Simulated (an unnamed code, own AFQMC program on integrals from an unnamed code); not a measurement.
# CH4Ge (singlet): quantum Monte Carlo beside coupled cluster at scale of all distances = 2.438, 6-31G, part 3 of 3

unnamed code, Gaussian basis, and an in-house AFQMC program on its integrals; all values are calculated; 6-31G, frozen cores. Earlier steps stand in the parts before.

## Step 9: UHF

File in.yaml:

```yaml
crystal:
  periodic: [false, false, false]
  atoms:
    - {symbol: Ge, position_ang: [0.000000, 0.034958, 0.668846]}
    - {symbol: C, position_ang: [0.000000, -0.362409, -4.100245]}
    - {symbol: H, position_ang: [0.000004, 3.428145, 2.299305]}
    - {symbol: H, position_ang: [3.041498, -1.874086, 1.766785]}
    - {symbol: H, position_ang: [-3.041502, -1.874078, 1.766784]}
    - {symbol: H, position_ang: [0.000003, 2.119139, -5.176230]}
basis:
  gaussian: {orbitals: 6-31G}
magnetization: {spin_polarized: true, initial_magnetization: 0}
hamiltonian: {xc: hf}
output: {orbitals: {seedname: orbitals}}
```

Launch:

```
dft run in.yaml --threads 1 --pin off --events-out ev --progress --plain --max-ram 1382MiB
```

Log (excerpt; [...] marks lines left out):

```text
Functional definition: HF
  name "HF"
  cite "Fock, Z. Phys. 61, 126 (1930) doi:10.1007/BF01340294"
  parent pbe
[...]
514 factors; integrals over basis functions are off by at most 5.2e-4 eV
[...]
mean field -57542.90517319 eV, -2114.6627611329 hartree, gradient 3.0e-6 eV, S^2 3.922870; 20 other end points of the search recorded, 0 dependent functions left out
reference -57542.90517319 eV, -2114.6627611329 hartree; 21, 21 occupied and 25, 25 virtual orbitals, 514 factors
Total energy: -57542.90517319 eV, -2114.6627611329 hartree
```

It took 11 s on 1 thread of Intel Xeon Platinum 8488C (Sapphire Rapids), shared host.

From the report: ⟨S²⟩ of the determinant 3.923 (pure singlet: 0.00). The determinant is far from a pure spin state, so its energy mixes those of several spin states (harmless only where they are near-degenerate, as at dissociation).

## Step 10: CCSD(T) on UHF

in.yaml: that of step 9 with these lines changed.

```diff
@@ -12,3 +12,2 @@
 magnetization: {spin_polarized: true, initial_magnetization: 0}
-hamiltonian: {xc: hf}
-output: {orbitals: {seedname: orbitals}}
+correlation: {method: ccsd_t, electrons: outside_noble_gas, hamiltonian_folder: ham}
```

Same command.

Log (excerpt; [...] marks lines left out):

```text
Functional definition: HF
  name "HF"
  cite "Fock, Z. Phys. 61, 126 (1930) doi:10.1007/BF01340294"
  parent pbe
[...]
514 factors; integrals over basis functions are off by at most 5.2e-4 eV
[...]
mean field -57542.90517319 eV, -2114.6627611329 hartree, gradient 9.6e-8 eV, S^2 3.922870; 53 other end points of the search recorded, 0 dependent functions left out
[...]
reference -57542.90517319 eV, -2114.6627611329 hartree; 6, 6 occupied and 25, 25 virtual orbitals, 514 factors
second order -1.12215294 eV of doubles, -0.00000000 eV of singles
cycle   1  -1.78951859 eV  change   -4.8e-7 eV  update   8.9e-6
[...]
cycle   9  -1.78952918 eV  change   -3.4e-6 eV  update   5.1e-6
perturbative correction -0.03615553 eV, -0.0013286912 hartree
Total energy: -57544.73085791 eV, -2114.7298538086 hartree
```

Run time: 5.4 min. Hardware: 1 thread of Intel Xeon Platinum 8488C (Sapphire Rapids), shared host.

From the report: ⟨S²⟩ of the determinant 3.923 (pure singlet: 0.00); correlation -1.8257 eV; T1 0.024; largest double amplitude 0.22. The determinant is far from a pure spin state, so its energy mixes those of several spin states (harmless only where they are near-degenerate, as at dissociation).

This run also writes the integrals to the folder ham.

## Step 11: Phaseless AFQMC, CISD trial on UHF

It reads the integrals that the CCSD(T) run on this determinant wrote.

Launch:

```
afqmc ham --method phaseless --trial cisd --walkers 60 --populations 1 --least-time 40 --time-step 0.005 --steps-per-block 50 --equilibration-blocks 40 --max-blocks 300 --target-error 0.00084 --factor-cut 1e-05 --start spin_pure --seed 5442 --release-times 0.24,0.51,0.99,1.62,2.4 --release-step 0.03 --release-every 4 --taylor-order 6
```

Log:

```text
orbitals 31  electrons 6 6  factors 171 of 514
reference energy -2114.66276113 Eh
CCSD correlation -0.06576476 Eh in 74 cycles, weight of the determinant in the CISD state 0.8104
energy of the start -2114.703032 Eh
 block  time / (1/Eh)  mean weight  energy / Eh
     1     0.250  0.9997  -2114.710812
     2     0.500  1.0010  -2114.716707
     3     0.750  0.9995  -2114.719670
     4     1.000  1.0004  -2114.720826
     5     1.250  1.0004  -2114.723183
     6     1.500  1.0005  -2114.725499
     7     1.750  0.9999  -2114.727660
     8     2.000  1.0004  -2114.726649
     9     2.250  0.9998  -2114.731073
    10     2.500  1.0014  -2114.730379
    11     2.750  0.9989  -2114.729371
    16     4.000  0.9993  -2114.730151
    21     5.250  0.9993  -2114.734469
    26     6.500  1.0003  -2114.732753
    31     7.750  0.9995  -2114.728982
    36     9.000  1.0016  -2114.731581
    41    10.250  0.9989  -2114.728644
    46    11.500  1.0003  -2114.732944
    51    12.750  0.9987  -2114.734232
    56    14.000  1.0005  -2114.738158
    61    15.250  1.0010  -2114.746038
    66    16.500  1.0003  -2114.739085
    71    17.750  0.9929  -2114.727051
    76    19.000  0.9990  -2114.732741
    81    20.250  1.0001  -2114.730937
    86    21.500  1.0004  -2114.732102
    91    22.750  1.0012  -2114.733953
    96    24.000  0.9997  -2114.730031
   101    25.250  0.9991  -2114.730114
   106    26.500  1.0024  -2114.727967
   111    27.750  0.9988  -2114.731896
   116    29.000  1.0012  -2114.733163
   121    30.250  0.9998  -2114.740281
   126    31.500  0.9987  -2114.736046
   131    32.750  1.0006  -2114.729172
   136    34.000  1.0009  -2114.731079
   141    35.250  0.9994  -2114.731207
   146    36.500  0.9985  -2114.733069
   151    37.750  0.9994  -2114.734441
   156    39.000  0.9999  -2114.727979
   161    40.250  0.9986  -2114.727778
   166    41.500  0.9995  -2114.732597
   171    42.750  0.9979  -2114.730250
   176    44.000  1.0010  -2114.732844
   181    45.250  1.0010  -2114.733616
   186    46.500  0.9963  -2114.735285
   191    47.750  1.0039  -2114.736404
   196    49.000  0.9992  -2114.728923
blocks merged  error / Eh  count
     1  0.000308  160
     2  0.000391  80
     4  0.000485  40
     8  0.000601  20
    16  0.000595  10
released: time / (1/Eh)  energy / Eh  error  mean overlap
  0.24  -2114.731895  0.000631  1.0087
  0.51  -2114.732692  0.000686  1.0187
  0.99  -2114.733689  0.001082  0.9989
  1.62  -2114.734497  0.001498  0.9864
  2.40  -2114.735933  0.001830  1.0066
energy -2114.732755 +/- 0.000601 Eh
```

Energy -57544.8098 ± 0.0164 eV. Caveats: constraint bias not in the error.

## Step 12: Phaseless AFQMC, single-determinant trial on UHF

It reads the integrals that the CCSD(T) run on this determinant wrote.

Launch:

```
afqmc ham --method phaseless --trial hf --walkers 120 --populations 1 --least-time 40 --time-step 0.005 --steps-per-block 20 --equilibration-blocks 160 --max-blocks 600 --target-error 0.00252 --factor-cut 1e-05 --start spin_pure --seed 4855 --taylor-order 6
```

Log:

```text
orbitals 31  electrons 6 6  factors 171 of 514
reference energy -2114.66276113 Eh
CCSD correlation -0.06576476 Eh in 74 cycles, weight of the determinant in the CISD state 0.8104
energy of the start -2114.669467 Eh
 block  time / (1/Eh)  mean weight  energy / Eh
     1     0.100  1.0011  -2114.679697
     2     0.200  1.0004  -2114.686705
     3     0.300  0.9999  -2114.694062
     4     0.400  1.0003  -2114.699776
     5     0.500  0.9992  -2114.704676
     6     0.600  1.0013  -2114.709550
     7     0.700  0.9999  -2114.713655
     8     0.800  0.9998  -2114.718024
     9     0.900  1.0008  -2114.720759
    10     1.000  0.9992  -2114.722417
    15     1.500  0.9995  -2114.723747
    29     2.900  0.9999  -2114.729840
    43     4.300  0.9995  -2114.733242
    57     5.700  1.0005  -2114.733553
    71     7.100  1.0009  -2114.734826
    85     8.500  1.0000  -2114.738684
    99     9.900  1.0017  -2114.735758
   113    11.300  1.0020  -2114.761906
   127    12.700  0.9993  -2114.730940
   141    14.100  1.0007  -2114.737746
   155    15.500  1.0007  -2114.735589
   169    16.900  0.9995  -2114.723244
   183    18.300  0.9994  -2114.731558
   197    19.700  0.9991  -2114.738834
   211    21.100  1.0002  -2114.739408
   225    22.500  0.9990  -2114.746215
   239    23.900  1.0001  -2114.731790
   253    25.300  0.9993  -2114.727443
   267    26.700  1.0001  -2114.716391
   281    28.100  1.0009  -2114.722105
   295    29.500  1.0004  -2114.730000
   309    30.900  0.9964  -2114.722376
   323    32.300  1.0005  -2114.735418
   337    33.700  0.9989  -2114.746241
   351    35.100  1.0009  -2114.731361
   365    36.500  1.0005  -2114.745224
   379    37.900  1.0009  -2114.727305
   393    39.300  0.9997  -2114.733940
   407    40.700  1.0010  -2114.732505
   421    42.100  0.9990  -2114.741943
   435    43.500  1.0018  -2114.733134
   449    44.900  1.0000  -2114.723033
   463    46.300  0.9996  -2114.723361
   477    47.700  0.9997  -2114.723331
   491    49.100  0.9999  -2114.723837
   505    50.500  1.0000  -2114.726491
   519    51.900  0.9998  -2114.735746
   533    53.300  0.9999  -2114.740338
   547    54.700  1.0014  -2114.736601
blocks merged  error / Eh  count
     1  0.000453  400
     2  0.000618  200
     4  0.000819  100
     8  0.001057  50
    16  0.001349  25
    32  0.001759  12
energy -2114.732678 +/- 0.001349 Eh
```

Hardware: 1 thread of Intel Xeon Platinum 8488C (Sapphire Rapids), shared host.

Energy -57544.8077 ± 0.0367 eV. The run doesn't count as converged. Caveats: constraint bias not in the error; error not settled. The error still grows with block length (0.0288 to 0.0479 eV), so the bar may be too small.

## Step 13: AFQMC on the ladder

On the UHF determinant, counted from CCSD(T) (a yardstick, not exact):

| level | energy (eV) | from CCSD(T) (meV) | statistical error (meV) |
| --- | --- | --- | --- |
| HF | -57542.9052 | +1825.7 |  |
| MP2 | -57544.0273 | +703.5 |  |
| CCSD | -57544.6947 | +36.2 |  |
| CCSD(T) | -57544.7309 | 0.0 |  |
| Phaseless AFQMC, CISD trial, step 0.005, 60 walkers | -57544.8098 | -79.0 | 16.4 |

The functionals' totals stand on their own zeros and serve differences with other points: PBE -57580.297 eV; r2SCAN -57589.455 eV; PBE0 -57582.237 eV; B3LYP -57592.321 eV; wB97M-V -57586.495 eV; B2PLYP -57578.031 eV.

## Step 14: Outcome

The summary covers parts 1 to 3.

| quantity | value |
| --- | --- |
| Phaseless AFQMC, CISD trial on UHF from CCSD(T) | -79.0 ± 16.4 meV |

What this shows: On UHF the phaseless walk with the CISD trial lies -79.0 meV from CCSD(T), 5 times its error bar. Error bars are statistical and leave out the constraint, the time step and what remains of the start.
